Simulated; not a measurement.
**Sc3AlC(100) (Pm-3m bulk, slab 9 Å thick): what a tunnelling microscope would see**

The task: relax Sc3AlC(100) (Pm-3m bulk, slab 9 Å thick) and compute the vacuum tail of its states by energy, as an STM tip samples it.

Method: DFT PBEsol, scalar-relativistic, plane waves, PAW.

### 1 Starting point

It takes space group P4/mmm (No. 123, tetragonal). Conventional cell: a = 4.509 Å, b = 4.509 Å, c = 29.019 Å, α = 90.00°, β = 90.00°, γ = 90.00°. Sc (site symmetry 4mm) has 1 C at 2.25 Å as nearest neighbours. Al (site symmetry 4mm) is surrounded by 8 Sc at 3.19 Å. Around Sc (site symmetry 2mm) lie 2 C at 2.25 Å. C (site symmetry 4mm) is surrounded by 6 Sc at 2.25 Å. Sc (site symmetry 4/mmm) is surrounded by 2 C at 2.25 Å. Al (site symmetry 4/mmm) has 12 Sc at 3.19 Å as nearest neighbours.

As a file:

```
CELL_PARAMETERS angstrom
4.50949 0.00000 0.00000
0.00000 4.50949 0.00000
0.00000 0.00000 29.01899
ATOMIC_POSITIONS crystal
Sc 0.50000 0.50000 0.34460
Al 0.00000 0.00000 0.34460
Sc 0.50000 0.00000 0.42230
Sc 0.00000 0.50000 0.42230
C 0.50000 0.50000 0.42230
Sc 0.50000 0.50000 0.50000
Al 0.00000 0.00000 0.50000
Sc 0.50000 0.00000 0.57770
Sc 0.00000 0.50000 0.57770
C 0.50000 0.50000 0.57770
Sc 0.50000 0.50000 0.65540
Al 0.00000 0.00000 0.65540
```

Slab cut from the bulk at the bulk's listed lattice constants, lower half held.

### 2 Relaxing the atoms

Contents of input.yaml:

```yaml
crystal:
  lattice:
    - [4.5094935, 0.0, 0.0]
    - [0.0, 4.5094935, 0.0]
    - [0.0, 0.0, 29.0189870352]
  atoms:
    - { symbol: Sc, position: [0.5, 0.5, 0.3446019666] }
    - { symbol: Al, position: [0.0, 0.0, 0.3446019666] }
    - { symbol: Sc, position: [0.5, 0.0, 0.4223009879] }
    - { symbol: Sc, position: [0.0, 0.5, 0.4223009879] }
    - { symbol: C, position: [0.5, 0.5, 0.4223009879] }
    - { symbol: Sc, position: [0.5, 0.5, 0.5] }
    - { symbol: Al, position: [0.0, 0.0, 0.5] }
    - { symbol: Sc, position: [0.5, 0.0, 0.5776990121] }
    - { symbol: Sc, position: [0.0, 0.5, 0.5776990121] }
    - { symbol: C, position: [0.5, 0.5, 0.5776990121] }
    - { symbol: Sc, position: [0.5, 0.5, 0.6553980334] }
    - { symbol: Al, position: [0.0, 0.0, 0.6553980334] }
basis:
  ecutwfc: 420
  fft_grid_basis: typed
kpoints:
  mp_grid: { grid: [6, 6, 1] }
hamiltonian:
  xc: pbesol
scf:
  occupations: { method: gaussian, width: 0.1 }
output:
  forces: true
  eigenvalues: true
efield:
  axis: 3
  dipole_correction: true
  ramp_width: 0.04
relax:
  adjacent_minimum: "off"
  f_tol: 0.04
  max_steps: 40
  constraints: [{ sites: [0, 1, 2, 3, 4] }]
```

Launch:

```console
> dft run input.yaml --threads 1 --pin off --max-ram 2211MiB --backend cpu --events-out ev --progress --plain --runs-dir out
```

The log of the run (excerpt; [...] marks lines left out):

```text
Warning: RAYON_NUM_THREADS=1 ignored (pool sized by the plan → 1); use --threads N
[...]
Pseudopotentials: kind: paw
Pseudopotential: Sc, paw, valence charge 11, recommended cutoff 420 eV (normal), Sc.paw
Pseudopotential: Al, paw, valence charge 3, recommended cutoff 420 eV (normal), Al.paw
Pseudopotential: C, paw, valence charge 4, recommended cutoff 420 eV (normal), C.paw
Functional definition: PBEsol
[...]
Crystal: 12 atoms, lattice volume = 590.117 Å³
Basis set: ecut = 420 eV, 11601 PW (Γ), exchange–correlation on 64×64×400 points (8 copies of the dense FFT grid, shifted against one another)
Bands: 59, of which v1, the nominal top of the filled ones, is band 47 counted from 1 (46 counted from 0)
Symmetry: 8 space group operations
k-points: 10 of 36
[...]
SCF iter   1: F=—  HF=-16850.091845 eV  |F-HF|=—  |Δ(HF+E_count)|=         —  Δρ=3.77e-3  dr2=4.58e-1  ethr=1.77e-3  p=-0.000 e·Å  D=-1.85e-15 V/Å  ΔV_dip=0.00 eV  dr2_dipole=1.35e-6  V_vac-E_F(+/−)=3.91/3.91 eV  ⟨swp⟩=7.5  Hψ=2642  notcnv=0
[...]
relax step   1: F+E_penalty+E_count = -16850.03833195 eV  Δ(F+E_penalty+E_count) = +0.000e0 eV  max|allowed force component| = 1.024e0 eV/Å  Δτ_max = 0.0000 Å  (6 SCF iters, dr2 threshold 4.00e-5 eV, accepted)
[...]
relax step   4: F+E_penalty+E_count = -16850.31226491 eV  Δ(F+E_penalty+E_count) = -6.315e-3 eV  max|allowed force component| = 8.926e-2 eV/Å  Δτ_max = 0.0937 Å  (9 SCF iters, accepted)
[...]
Work function:   Φ+ = 3.2164 eV   Φ− = 3.5964 eV
Levels:          The Fermi level and band energies are counted from a zero that moves with the ramp; work functions are not
[...]
--- Forces (eV/Å), atoms counted from 1 ---
  atom   1  Sc    -0.00000000     0.00000000     0.51159437
  atom   2  Al     0.00000000     0.00000000     1.05938399
  atom   3  Sc     0.00000000     0.00000000    -0.38677975
  atom   4  Sc     0.00000000     0.00000000    -0.38677975
  atom   5  C      0.00000000     0.00000000    -0.81424399
  atom   6  Sc     0.00000000     0.00000000     0.00236151
  atom   7  Al     0.00000000     0.00000000     0.00499228
  atom   8  Sc    -0.00000000     0.00000000    -0.00389492
[...]
--- Band table (eV; the first three rows and the last of 10) ---
[...]
--- Relaxed structure (5 steps of the walk, 5 accepted, 0 SCFs on fresh bases) ---
  F+E_penalty+E_count = -16850.31490539 eV   max|allowed force component| = 7.797e-3 eV/Å
  atoms:
    - { symbol: Sc, position: [0.5, 0.5, 0.3446019665999999] }
    - { symbol: Al, position: [0.0, 0.0, 0.3446019665999999] }
    - { symbol: Sc, position: [0.5, 0.0, 0.4223009878999999] }
    - { symbol: Sc, position: [0.0, 0.5, 0.4223009878999999] }
    - { symbol: C, position: [0.5, 0.5, 0.4223009878999999] }
    - { symbol: Sc, position: [0.5, 0.5, 0.49814744542904216] }
    - { symbol: Al, position: [4.4710296412011406e-35, 0.0, 0.49814793001888164] }
    - { symbol: Sc, position: [0.5, 0.0, 0.5741362946569647] }
    - { symbol: Sc, position: [9.876304282056251e-35, 0.5, 0.5741362946569647] }
    - { symbol: C, position: [0.5, 0.5, 0.5754168291430609] }
    - { symbol: Sc, position: [0.5, 0.5, 0.6481202897690723] }
    - { symbol: Al, position: [1.5748701422738346e-34, 0.0, 0.6393948830283219] }
```

Run time: 3.4 min. Hardware: 1 thread of Arm Neoverse V1, shared host; peak memory 0.74 GiB.

Relaxation path:

```csv
step,E - E(step 1) (eV/cell),largest force component (eV/Å)
1,0.0000,1.0236
2,-0.1911,0.4985
3,-0.2676,0.0906
4,-0.2739,0.0893
5,-0.2766,0.0078
```

Step 1 is the start.

A dipole layer in the vacuum cancels the field that periodic copies would set up if the slab's two faces differ.

Atoms 1, 2, 3, 4, 5, counted from 1, stay fixed.

From the log: work function 3.22 eV (top face), 3.60 eV (bottom face); dipole along +c 0.043 e·Å per cell.

(Continued in part 2 of 2.)
